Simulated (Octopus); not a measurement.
# TiFe (Pm-3m) in Octopus: reference runs

How does TiFe come out in PBEsol? The cell is run as given.

All numbers are computed with Octopus 16.4; they aren't measurements. Logs are shortened: lines on timing, memory, paths and dates and some standing lists are left out, and cuts for length are marked.

## 1. Starting point

It takes space group Pm-3m (No. 221, cubic). The conventional cell has a = 2.976 Å, b = 2.976 Å, c = 2.976 Å, α = 90.00°, β = 90.00°, γ = 90.00°. Fe (site symmetry m-3m) has 8 Ti at 2.58 Å as nearest neighbours. Around Ti (site symmetry m-3m) lie 8 Fe at 2.58 Å.

## 2. Single point, PBEsol, collinear spin, ferromagnetic start

The input, inp:

```
CalculationMode = gs
UnitsOutput = eV_Angstrom
PeriodicDimensions = 3
ExperimentalFeatures = yes
PseudopotentialSet = pseudodojo_pbesol
%LatticeParameters
 1*angstrom | 1*angstrom | 1*angstrom
%
%LatticeVectors
 2.976 | 0 | 0
 0 | 2.976 | 0
 0 | 0 | 2.976
%
%ReducedCoordinates
 "Fe" | 0 | 0 | 0
 "Ti" | 0.5 | 0.5 | 0.5
%
%Spacing
 0.11446154*angstrom | 0.11446154*angstrom | 0.11446154*angstrom
%
DerivativesOrder = 8
%KPointsGrid
 9 | 9 | 9
%
KPointsUseSymmetries = yes
XCFunctional = gga_x_pbe_sol + gga_c_pbe_sol
SpinComponents = polarized
KPointsUseTimeReversal = no
GuessMagnetDensity = user_defined
%AtomsMagnetDirection
 3.0
 1.0
%
SmearingFunction = fermi_dirac
Smearing = 0.05*eV
ExtraStates = 13
Eigensolver = chebyshev_filter
ConvRelDens = 3e-7
MaximumIter = 120
%Output
 density | cube
 elf | cube
 potential | cube
%
```

Potentials or basis: pseudodojo_pbesol (PseudoDojo 0.4, PBEsol).

Command:

```
> OMP_NUM_THREADS=1 octopus > out.log
```

out.log:

```text
Running octopus

Version                : 16.4
Optional libraries     :

************************** Calculation Mode **************************
Input: [CalculationMode = gs]
**********************************************************************

Input: [SpinComponents = polarized]

******************************* Space ********************************
Octopus will run in 3 dimension(s).
Octopus will treat the system as periodic in 3 dimension(s).
**********************************************************************

Input: [AllElectronType = no]
Input: [PseudopotentialSet = pseudodojo_pbesol]
Reading Coordinates from ReducedCoordinates block

****************************** Species *******************************
  Species 'Fe'
    type             : pseudopotential
    file             : 'Fe.upf'
    file format      : UPF2
    valence charge   : 16.0
    atomic number    :  26
    form on file     : kleinman-bylander
    lmax             : 2
    llocal           : -1
    projectors per l : 2
    total projectors : 6
    application form : kleinman-bylander
    orbitals         : 10
    bound orbitals   : 10

  Species 'Ti'
    type             : pseudopotential
    file             : 'Ti.upf'
    file format      : UPF2
    valence charge   : 12.0
    atomic number    :  22
    form on file     : kleinman-bylander
    lmax             : 2
    llocal           : -1
    projectors per l : 2
    total projectors : 6
    application form : kleinman-bylander
    orbitals         : 10
    bound orbitals   : 10

**********************************************************************

***************************** Symmetries *****************************
Space group No.  221
International: Pm-3m
Schoenflies: Oh^1
Info: The system has    48 symmorphic symmetries that can be used.
  Index                Rotation matrix                      Fractional translations
    1 :     1   0   0     0   1   0     0   0   1      0.000000    0.000000    0.000000
    2 :    -1   0   0     0  -1   0     0   0  -1      0.000000    0.000000    0.000000
    3 :     0   1   0    -1   0   0     0   0   1      0.000000    0.000000    0.000000
    4 :     0  -1   0     1   0   0     0   0  -1      0.000000    0.000000    0.000000
    5 :    -1   0   0     0  -1   0     0   0   1      0.000000    0.000000    0.000000
    6 :     1   0   0     0   1   0     0   0  -1      0.000000    0.000000    0.000000
[... 40 lines left out ...]
   47 :     1   0   0     0   0   1     0  -1   0      0.000000    0.000000    0.000000
   48 :    -1   0   0     0   0  -1     0   1   0      0.000000    0.000000    0.000000
Info: The system also has     0 nonsymmorphic symmetries (not used for electrons).
**********************************************************************

Input: [CurvMethod = curv_affine]
Input: [DerivativesStencil = stencil_star]

****************************** Lattice *******************************
  Lattice Vectors [A]
    2.976000    0.000000    0.000000
    0.000000    2.976000    0.000000
    0.000000    0.000000    2.976000
  Cell volume =            26.3572 [A^3]
  Reciprocal-Lattice Vectors [A^-1]
    2.111285    0.000000    0.000000
    0.000000    2.111285    0.000000
    0.000000    0.000000    2.111285
  Cell angles [degree]
    alpha =   90.000
    beta  =   90.000
    gamma =   90.000
**********************************************************************

Checking if the generated full k-point grid is symmetric

    35 k-points generated from parameters :
 ---------------------------------------------------
    n =    9    9    9

    s1  =  0.50  0.50  0.50

   index |      weight  |             coordinates              |
       1 |     0.001372 |    0.000000    0.000000    0.000000  |
       2 |     0.008230 |    0.111111    0.000000    0.000000  |
[... 158 lines left out ...]
 #st  Spin   Eigenvalue      Occupation
#k =       1, k = (  0.000000,  0.000000,  0.000000)
   1   up   -81.269354       1.000000
   1   dn   -78.521692       1.000000
   2   up   -48.538654       1.000000
   2   dn   -47.797376       1.000000
   3   up   -47.591914       1.000000
   3   dn   -44.685814       1.000000
[... 32 lines left out ...]
  20   up    28.907367       0.000000
  20   dn    30.161940       0.000000
#k =       2, k = (  0.111111,  0.000000,  0.000000)
   1   up   -81.213456       1.000000
   1   dn   -78.465354       1.000000
   2   up   -48.480167       1.000000
   2   dn   -47.736364       1.000000
   3   up   -47.584401       1.000000
   3   dn   -44.678087       1.000000
[... 32 lines left out ...]
  20   up    29.158670       0.000000
  20   dn    30.413328       0.000000
[... 33 further k-points ...]
Fermi energy =    14.269642 eV
Generating random wavefunctions for states       21 and above
Orthogonalizing wavefunctions.
Info: Ground-state restart information will be written to 'restart/gs'.
Info: SCF using complex wavefunctions.
Info: Starting SCF iteration.

*********************** SCF CYCLE ITER #    1 ************************
 etot  = -5.04099502E+03 abs_ev   =  7.62E+01 rel_ev   =  1.21E-01
 ediff =        1.85E+02 abs_dens =  2.86E+00 rel_dens =  1.02E-01
Matrix vector products: 1750
Converged eigenvectors: 0

#  State  KPoint  Spin  Eigenvalue [eV]  Occupation    Error
      1       1    up      -81.272978    1.000000   ( 9.1E-08)
      1       2    up      -81.272639    1.000000   ( 7.2E-06)
      1       3    up      -81.272300    1.000000   ( 4.2E-06)
      1       4    up      -81.271962    1.000000   ( 1.9E-05)
      1       5    up      -81.271778    1.000000   ( 1.7E-05)
      1       6    up      -81.271441    1.000000   ( 1.2E-05)
      1       7    up      -81.271105    1.000000   ( 1.1E-05)
      1       9    up      -81.270799    1.000000   ( 1.2E-05)
[... 23 lines left out ...]
     27      24    up       34.624138    0.000000   ( 2.4E-01)
     27      33    dn       35.175234    0.000000   ( 2.3E-01)
     27      32    up       35.292206    0.000000   ( 2.3E-01)
     27      32    dn       35.547492    0.000000   ( 2.6E-01)
     27      34    up       35.673635    0.000000   ( 2.4E-01)
     27      34    dn       37.852759    0.000000   ( 2.1E-01)
     27      35    up       37.863342    0.000000   ( 2.4E-01)
     27      35    dn       39.693501    0.000000   ( 2.3E-01)

Density of states:

-------------------%------------------------------%-------------------
-------------------%------------%-----------------%-------------------
-------------------%------------%----------------%%-------------------
-------------------%------------%---------------%%%%%-----------------
-------------------%-%----------%---------------%%%%%-----------------
-------------------%-%----------%---------------%%%%%%----------------
-------------------%-%----------%---------------%%%%%%----------------
-------------------%-%----------%%--------------%%%%%%--%%%%%%%%------
%-%----------------%-%----------%%--------------%%%%%%%-%%%%%%%%------
%-%----------------%-%----------%%-------------%%%%%%%%%%%%%%%%%%%%---
                                                  ^

Fermi energy =     6.757823 eV
Total Magnetic Moment:
 mz =   1.263993
Local Magnetic Moments (sphere radius [A] =   1.289):
 Ion                    mz
   1        Fe       1.579281
   2        Ti      -0.216316
[... 335 lines left out ...]
Fermi energy =     6.349880 eV
Total Magnetic Moment:
 mz =   0.000001
Local Magnetic Moments (sphere radius [A] =   1.289):
 Ion                    mz
   1        Fe       0.000044
   2        Ti      -0.000033

**********************************************************************

Info: restarting mixing.

*********************** SCF CYCLE ITER #   21 ************************
 etot  = -5.02180439E+03 abs_ev   =  6.12E-06 rel_ev   =  9.42E-09
 ediff =        2.33E-06 abs_dens =  3.80E-05 rel_dens =  1.36E-06
Matrix vector products: 1750
Converged eigenvectors: 0
[... 103 lines left out ...]
*********************** SCF CYCLE ITER #   27 ************************
 etot  = -5.02180446E+03 abs_ev   =  9.17E-08 rel_ev   =  1.41E-10
 ediff =        1.52E-07 abs_dens =  2.22E-06 rel_dens =  7.93E-08
Matrix vector products: 1750
Converged eigenvectors: 565

#  State  KPoint  Spin  Eigenvalue [eV]  Occupation    Error
      1       1    up      -80.211416    1.000000   ( 2.1E-08)
      1       1    dn      -80.211414    1.000000   ( 1.2E-08)
      1       2    up      -80.211075    1.000000   ( 2.1E-08)
      1       2    dn      -80.211072    1.000000   ( 1.2E-08)
      1       3    up      -80.210734    1.000000   ( 2.0E-08)
      1       3    dn      -80.210732    1.000000   ( 1.2E-08)
      1       4    up      -80.210395    1.000000   ( 2.1E-08)
      1       4    dn      -80.210392    1.000000   ( 1.8E-08)
[... 23 lines left out ...]
     27      28    up       31.345641    0.000000   ( 4.5E-03)
     27      28    dn       31.366607    0.000000   ( 8.0E-03)
     27      32    dn       32.335862    0.000000   ( 8.6E-03)
     27      32    up       32.507891    0.000000   ( 1.7E-02)
     27      34    up       33.958194    0.000000   ( 7.8E-03)
     27      34    dn       34.130612    0.000000   ( 2.8E-02)
     27      35    up       36.999862    0.000000   ( 2.7E-03)
     27      35    dn       37.073199    0.000000   ( 5.4E-03)

Density of states:

--------------------------------------------------%-------------------
--------------------%-----------------------------%-------------------
--------------------%-----------------------------%-------------------
--------------------%-----------------------------%-------------------
--------------------%-----------%-----------------%-%-----------------
--------------------%-----------%----------------%%%%-----------------
--------------------%-----------%----------------%%%%%----------------
%-----------------%-%----------%%----------------%%%%%---%--%-%-------
%-----------------%-%----------%%----------------%%%%%%--%%%%%%%%-----
%-----------------%-%----------%%---------------%%%%%%%%%%%%%%%%%-----
                                                   ^

Fermi energy =     6.349880 eV
Total Magnetic Moment:
 mz =   0.000000
Local Magnetic Moments (sphere radius [A] =   1.289):
 Ion                    mz
   1        Fe       0.000002
   2        Ti      -0.000002

**********************************************************************

Info: SCF converged in   27 iterations

** Warning:
**   Some of the states are not fully converged!

Info: Number of matrix-vector products:      47250
Info: Writing output to static/

Info: Finished writing information to 'restart/gs'.

Octopus emitted 61 warnings.
```

Wall time 13 min (1 thread of Arm Neoverse V2, shared host); peak memory 1.7 GiB.

Results:

- Free energy: -5021.8099 eV
- Band gap on the k mesh: none (metal or under the smearing width)
- Net moment: 0.00 μB per cell

Caveat: the starting moments collapsed, and a magnetic state may lie lower.
